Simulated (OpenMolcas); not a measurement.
**Re⁵⁺: CASSCF and CASPT2 terms and fine-structure levels**

Aim: the low terms and levels of Re⁵⁺, with their order and spacing, then second-order correlation under several settings.

Method: state-averaged CASSCF and CASPT2, spin-orbit coupling by RASSI with atomic mean-field integrals. Code: OpenMolcas 26.06.

### Step 1. Starting point

- Species: Re⁵⁺ (rhenium, Z = 75, 70 electrons)
- Basis: ANO-RCC-VTZP [8s7p5d3f2g1h], 104 functions
- Scalar Hamiltonian: DKH2, point nucleus
- Inactive shells: 1s 2s 2p 3s 3p 3d 4s 4p 4d 4f 5s 5p
- Active space: 2 electrons in 5 orbitals (5d)
- Some configurations of this space: 5d²
- Orbitals: optimised for each spin and parity, averaged over all roots

Outer shells as boxes (Hund's rule):

5d2
```
5d [↑ ][↑ ][  ][  ][  ]
```

Each step is its own input file, run in one work folder so that later steps find the files of earlier ones. Labels, J, g values, rates, χT and fits are worked out afterwards by a script from the matrices that RASSI stores.

### Step 2. GATEWAY and SEWARD: basis and integrals

a.inp reads:

```
&GATEWAY
Coord
1

Re 0.0 0.0 0.0
Basis=ANO-RCC-VTZP
Group=XYZ
NoMove
AngMom=0.0 0.0 0.0
AMFI
&SEWARD
```

Standard output:

```text
Basis set label: RE.ANO-RCC...8S7P5D3F2G1H.

      Electronic valence basis set:
      ------------------
      Associated Effective Charge  75.000000 au
      Associated Actual Charge     75.000000 au
      Nuclear Model: Point charge

      Shell  nPrim  nBasis  Cartesian Spherical Contaminant
         s      24       8        X
         p      21       7        X
         d      15       5                 X
         f      11       3                 X
         g       4       2                 X
         h       2       1                 X
                  Relativistic Douglas-Kroll-Hess integrals:
                    - DKH order of Hamiltonian: 2
                    - DKH order of Properties : 0
                  Atomic mean-field integrals
```

### Step 3. Reference wave functions, triplets of even parity, 10 roots

a.inp reads:

```
&RASSCF
FileOrb=start.orb
Symmetry=1
Spin=3
nActEl=2 0 0
Inactive=15 19
Ras2=5 0
CIRoot=10 10 1
SDav=10
CIMx=300
Iter=120 100
PrWF=0.3
OrbListing=Nothing
MaxOrb=0
Atom
>>> COPY $Project.JobIph JOB001
```

start.orb holds the contracted functions of the basis, ordered by shell, or the orbitals of the step before.

Standard output (excerpt; [...] marks lines left out):

```text
[...]
      Number of active orbitals                  5
[...]
      Spin quantum number                      1.0
[...]
      Active orbitals                            5   0
[...]
      Number of CSFs                            10
      Number of root(s) required                10
[...]
      Convergence after  9 iterations
[...]
      Natural orbitals and occupation numbers for root  1
      sym 1:   0.000000   0.864979   0.135021   0.864979   0.135021
      Natural orbitals and occupation numbers for root  2
      sym 1:   0.138704   0.000000   0.861296   0.861296   0.138704
      Natural orbitals and occupation numbers for root  3
      sym 1:   0.069334   0.930666   0.069334  -0.000000   0.930666
::    RASSCF root number  1 Total energy: -16671.43180112
::    RASSCF root number  2 Total energy: -16671.43180112
::    RASSCF root number  3 Total energy: -16671.43180112
[...]
::    RASSCF root number  7 Total energy: -16671.43180112
::    RASSCF root number  8 Total energy: -16671.37213304
::    RASSCF root number  9 Total energy: -16671.37213304
::    RASSCF root number 10 Total energy: -16671.37213304
```

### Step 4. CASSCF: singlets of even parity, 15 roots

a.inp reads:

```
&RASSCF
FileOrb=start.orb
Symmetry=1
Spin=1
nActEl=2 0 0
Inactive=15 19
Ras2=5 0
CIRoot=15 15 1
SDav=15
CIMx=300
Iter=120 100
PrWF=0.3
OrbListing=Nothing
MaxOrb=0
Atom
>>> COPY $Project.JobIph JOB002
```

Standard output (excerpt; [...] marks lines left out):

```text
[...]
      Number of active orbitals                  5
[...]
      Spin quantum number                      0.0
[...]
      Active orbitals                            5   0
[...]
      Number of CSFs                            15
      Number of root(s) required                15
[...]
      Convergence after  7 iterations
[...]
      Natural orbitals and occupation numbers for root  1
      sym 1:   0.050619   0.571429   0.543876   0.262648   0.571429
      Natural orbitals and occupation numbers for root  2
      sym 1:   0.294132   0.034177   0.571429   0.528834   0.571429
      Natural orbitals and occupation numbers for root  3
      sym 1:   0.432716   0.571429   0.571429   0.000040   0.424387
::    RASSCF root number  1 Total energy: -16671.37895153
::    RASSCF root number  2 Total energy: -16671.37895153
::    RASSCF root number  3 Total energy: -16671.37895153
[...]
::    RASSCF root number 12 Total energy: -16671.35124641
::    RASSCF root number 13 Total energy: -16671.35124641
::    RASSCF root number 14 Total energy: -16671.35124641
::    RASSCF root number 15 Total energy: -16671.22968898
```

### Step 5. State interaction with spin-orbit coupling

a.inp reads:

```
&RASSI
NrOfJobIphs=2 10 15
1 2 3 4 5 6 7 8 9 10
1 2 3 4 5 6 7 8 9 10 11 12 13 14 15
IphNames
JOB001
JOB002
EJob
SpinOrbit
DIPRint=1.0
SOCoupling=1000.0
Subsets=2
MEES
Property=10
'ANGMOM' 1 'ANGMOM' 2 'ANGMOM' 3 'MLTPL  1' 1 'MLTPL  1' 2 'MLTPL  1' 3
'AMFI' 1 'AMFI' 2 'AMFI' 3 'MLTPL  2' 6
SOProperty=3
'ANGMOM' 1 'ANGMOM' 2 'ANGMOM' 3
```

Standard output (excerpt; [...] marks lines left out):

```text
[...]
Eigenvalues of complex Hamiltonian:
   -----------------------------------
  (Shifted by EMIN (a.u.) =     -16671.4318011177)
 SO State       Relative EMIN(au)   Rel lowest level(eV)    D:o, cm**(-1)     J-value
     1            -0.0456682645        0.0000000000              0.0000         1.7
     2            -0.0456682645        0.0000000000              0.0000         1.6
     3            -0.0456682645        0.0000000000              0.0000         1.5
     4            -0.0456682645        0.0000000000              0.0000         1.4
     5            -0.0456682645        0.0000000000              0.0000         1.6
     6            -0.0092242050        0.9916933785           7998.5465         2.6
     7            -0.0092242050        0.9916933785           7998.5465         1.8
     8            -0.0092242050        0.9916933785           7998.5465         2.4
     9            -0.0092242050        0.9916933785           7998.5465         2.4
    10            -0.0092242050        0.9916933785           7998.5465         2.6
    11            -0.0092242050        0.9916933785           7998.5465         2.4
[...]
```

These steps: 4.9 s of run time, 1 thread, shared host.

Spin-free terms, from the roots grouped by L:

| configuration | term | E (cm⁻¹) |
| --- | --- | --- |
| 5d² | ³F | 0.0 |
| 5d² | ¹D | 11599 |
| 5d² | ³P | 13096 |
| 5d² | ¹G | 17680 |
| 5d² | ¹S | 44358 |

Fine-structure levels, from the RASSI matrices grouped by J:

```tsv
Configuration	Term	J	E (cm⁻¹)	g	Leading %
5d²	³F	2	0.0	0.699	91
5d²	³F	3	7999	1.084	100
5d²	³F	4	14833	1.228	91
5d²	³P	0	16495		94
5d²	¹D	2	18674	1.185	51
5d²	³P	1	21094	1.501	100
5d²	¹G	4	28966	1.022	91
5d²	³P	2	30016	1.283	58
5d²	¹S	0	56956		94
```

### Step 6. CASPT2: IPEA 0.25, imaginary shift 0.1 (closed shells correlated: 5s 5p)

a.inp reads:

```
>>> COPY JOB001 $Project.JobIph
&CASPT2
Multistate=10 1 2 3 4 5 6 7 8 9 10
Frozen=14 16
IPEA=0.25
Imaginary=0.1
MaxIter=60
WThr=0.0 0.3 0.05
PrWF=0.5
NoMix
>>> COPY JOB002 $Project.JobIph
&CASPT2
Multistate=15 1 2 3 4 5 6 7 8 9 10 11 12 13 14 15
Frozen=14 16
IPEA=0.25
Imaginary=0.1
MaxIter=60
WThr=0.0 0.3 0.05
PrWF=0.5
NoMix
```

Standard output:

```text
Orbital specifications:
      -----------------------

      Symmetry species                           1   2
                                                ag  au
      Frozen orbitals                           14  16
      Inactive orbitals                          1   3
      Active orbitals                            5   0
      Secondary orbitals                        31  34
      Deleted orbitals                           0   0
      Number of basis functions                 51  53
Type of calculation                        MS-CASPT2
      Fock operator                              state-specific
      IPEA shift                                 0.25
      Real shift                                 0.00
      Imaginary shift                            0.10
      The input orbitals will be transformed to quasi-canonical
Reference energy:      -16671.4318011177
      E2 (Non-variational):      -0.2212735169
      Shift correction:          -0.0000605261
      E2 (Variational):          -0.2213340430
      Total energy:          -16671.6531351607
      Residual norm:              0.0000001781
      Reference weight:           0.96798
      Contributions to the CASPT2 correlation energy
      Active & Virtual Only:         -0.0040801950
      One Inactive Excited:          -0.0781352768
      Two Inactive Excited:          -0.1390580451
Reference energy:      -16671.4318011177
      E2 (Non-variational):      -0.2211969587
      Shift correction:          -0.0000604008
      E2 (Variational):          -0.2212573595
      Total energy:          -16671.6530584772
      Residual norm:              0.0000001796
      Reference weight:           0.96802
      Contributions to the CASPT2 correlation energy
      Active & Virtual Only:         -0.0040828750
      One Inactive Excited:          -0.0780496565
      Two Inactive Excited:          -0.1390644272
::    CASPT2 Root  1     Total energy: -16671.65313516
::    CASPT2 Root  2     Total energy: -16671.65305848
::    CASPT2 Root  3     Total energy: -16671.65258776
::    CASPT2 Root  4     Total energy: -16671.65243982
::    CASPT2 Root  5     Total energy: -16671.65278313
::    CASPT2 Root  6     Total energy: -16671.65318422
::    CASPT2 Root  7     Total energy: -16671.65246445
::    CASPT2 Root  8     Total energy: -16671.60016855
::    CASPT2 Root  9     Total energy: -16671.60016854
::    CASPT2 Root 10     Total energy: -16671.60016856
::    MS-CASPT2 Root  1     Total energy: -16671.65364953
::    MS-CASPT2 Root  2     Total energy: -16671.65356664
::    MS-CASPT2 Root  3     Total energy: -16671.65334969
::    MS-CASPT2 Root  4     Total energy: -16671.65283444
::    MS-CASPT2 Root  5     Total energy: -16671.65255473
::    MS-CASPT2 Root  6     Total energy: -16671.65215278
::    MS-CASPT2 Root  7     Total energy: -16671.65156146
::    MS-CASPT2 Root  8     Total energy: -16671.60016576
::    MS-CASPT2 Root  9     Total energy: -16671.60016462
::    MS-CASPT2 Root 10     Total energy: -16671.60015901
Orbital specifications:
      -----------------------

      Symmetry species                           1   2
                                                ag  au
      Frozen orbitals                           14  16
      Inactive orbitals                          1   3
      Active orbitals                            5   0
      Secondary orbitals                        31  34
      Deleted orbitals                           0   0
      Number of basis functions                 51  53
Type of calculation                        MS-CASPT2
      Fock operator                              state-specific
      IPEA shift                                 0.25
      Real shift                                 0.00
      Imaginary shift                            0.10
      The input orbitals will be transformed to quasi-canonical
Reference energy:      -16671.3789515320
      E2 (Non-variational):      -0.2345387315
      Shift correction:          -0.0002534714
      E2 (Variational):          -0.2347922029
      Total energy:          -16671.6137437349
      Residual norm:              0.0000009305
      Reference weight:           0.95789
      Contributions to the CASPT2 correlation energy
      Active & Virtual Only:         -0.0156959376
      One Inactive Excited:          -0.0753964988
      Two Inactive Excited:          -0.1434462952
Reference energy:      -16671.3789515320
      E2 (Non-variational):      -0.2345479363
      Shift correction:          -0.0002534778
      E2 (Variational):          -0.2348014140
      Total energy:          -16671.6137529460
      Residual norm:              0.0000009266
      Reference weight:           0.95789
      Contributions to the CASPT2 correlation energy
      Active & Virtual Only:         -0.0156958742
      One Inactive Excited:          -0.0753984589
      Two Inactive Excited:          -0.1434536032
::    CASPT2 Root  1     Total energy: -16671.61374373
::    CASPT2 Root  2     Total energy: -16671.61375295
::    CASPT2 Root  3     Total energy: -16671.61371840
::    CASPT2 Root  4     Total energy: -16671.61372569
::    CASPT2 Root  5     Total energy: -16671.61371828
::    CASPT2 Root  6     Total energy: -16671.58089044
::    CASPT2 Root  7     Total energy: -16671.58178148
::    CASPT2 Root  8     Total energy: -16671.58250030
::    CASPT2 Root  9     Total energy: -16671.58081715
::    CASPT2 Root 10     Total energy: -16671.58253314
::    CASPT2 Root 11     Total energy: -16671.58245300
::    CASPT2 Root 12     Total energy: -16671.58094420
::    CASPT2 Root 13     Total energy: -16671.58196195
::    CASPT2 Root 14     Total energy: -16671.58089832
::    CASPT2 Root 15     Total energy: -16671.47853938
::    MS-CASPT2 Root  1     Total energy: -16671.61378666
::    MS-CASPT2 Root  2     Total energy: -16671.61375025
::    MS-CASPT2 Root  3     Total energy: -16671.61372788
::    MS-CASPT2 Root  4     Total energy: -16671.61372348
::    MS-CASPT2 Root  5     Total energy: -16671.61371548
::    MS-CASPT2 Root  6     Total energy: -16671.58307996
::    MS-CASPT2 Root  7     Total energy: -16671.58267024
::    MS-CASPT2 Root  8     Total energy: -16671.58244115
::    MS-CASPT2 Root  9     Total energy: -16671.58205946
::    MS-CASPT2 Root 10     Total energy: -16671.58177691
::    MS-CASPT2 Root 11     Total energy: -16671.58123444
::    MS-CASPT2 Root 12     Total energy: -16671.58097360
::    MS-CASPT2 Root 13     Total energy: -16671.58046950
::    MS-CASPT2 Root 14     Total energy: -16671.58003298
::    MS-CASPT2 Root 15     Total energy: -16671.47853643
```

This run took 6.4 s in all on 1 thread, shared host.

These are the single-state energies of the run (the lines without MS-).

Levels with spin-orbit coupling, from the RASSI matrix with the averaged CASPT2 term energies on its diagonal:

| Configuration | Term | J | E (cm⁻¹) | g | Leading % |
| --- | --- | --- | --- | --- | --- |
| 5d² | ³F | 2 | 0.0 | 0.709 | 88 |
| 5d² | ³F | 3 | 8310 | 1.084 | 100 |
| 5d² | ³F | 4 | 14930 | 1.221 | 88 |
| 5d² | ³P | 0 | 14930 |  | 92 |
| 5d² | ¹D | 2 | 16790 | 1.149 | 54 |
| 5d² | ³P | 1 | 19860 | 1.501 | 100 |
| 5d² | ¹G | 4 | 27420 | 1.030 | 88 |
| 5d² | ³P | 2 | 28260 | 1.309 | 63 |
| 5d² | ¹S | 0 | 51480 |  | 92 |

The strongest lines between these levels (SS-CASPT2 energies, vacuum wavelengths; moments from the reference wave functions; branching within the model space):

| upper | lower | type | λ (nm) | A (s-1) | branching % |
| --- | --- | --- | --- | --- | --- |
| 5d² ¹S₀ | 5d² ³F₂ | E2 | 194.3 | 7.15e+00 | 4.3 |
| 5d² ¹S₀ | 5d² ¹D₂ | E2 | 288.3 | 2.13e+01 | 12.7 |
| 5d² ¹S₀ | 5d² ³P₁ | M1 | 316.3 | 1.36e+02 | 81.0 |
| 5d² ³P₂ | 5d² ³F₂ | M1 | 353.9 | 5.13e-01 | 1.9 |
| 5d² ¹G₄ | 5d² ³F₂ | E2 | 364.6 | 1.07e-01 | 0.5 |
| 5d² ¹S₀ | 5d² ³P₂ | E2 | 430.6 | 3.44e+00 | 2.0 |
| 5d² ³P₂ | 5d² ³F₃ | M1 | 501.3 | 5.77e+00 | 21.1 |
| 5d² ³P₂ | 5d² ³F₃ | E2 | 501.3 | 1.75e-01 | 0.6 |
| 5d² ³P₁ | 5d² ³F₂ | M1 | 503.6 | 1.19e+00 | 31.9 |
| 5d² ³P₁ | 5d² ³F₂ | E2 | 503.6 | 2.67e-01 | 7.2 |
| 5d² ¹G₄ | 5d² ³F₃ | M1 | 523.1 | 1.68e+01 | 70.5 |
| 5d² ¹D₂ | 5d² ³F₂ | M1 | 595.6 | 1.17e+01 | 84.0 |
| 5d² ³P₀ | 5d² ³F₂ | E2 | 669.6 | 3.59e-01 | 100.0 |
| 5d² ³P₂ | 5d² ³F₄ | E2 | 750.3 | 4.44e-02 | 0.2 |
| 5d² ¹G₄ | 5d² ³F₄ | M1 | 800.3 | 6.88e+00 | 28.9 |
| 5d² ³P₂ | 5d² ¹D₂ | M1 | 872.2 | 1.58e+01 | 57.7 |
| 5d² ¹D₂ | 5d² ³F₃ | M1 | 1179 | 2.19e+00 | 15.7 |
| 5d² ³P₂ | 5d² ³P₁ | M1 | 1191 | 5.06e+00 | 18.5 |
| 5d² ³F₃ | 5d² ³F₂ | M1 | 1204 | 1.30e+01 | 100.0 |
| 5d² ³F₄ | 5d² ³F₃ | M1 | 1510 | 5.21e+00 | 100.0 |
| 5d² ³P₁ | 5d² ³P₀ | M1 | 2031 | 1.99e+00 | 53.2 |
| 5d² ³P₁ | 5d² ¹D₂ | M1 | 3259 | 2.37e-01 | 6.3 |

(Part 1 of 4 ends here.)
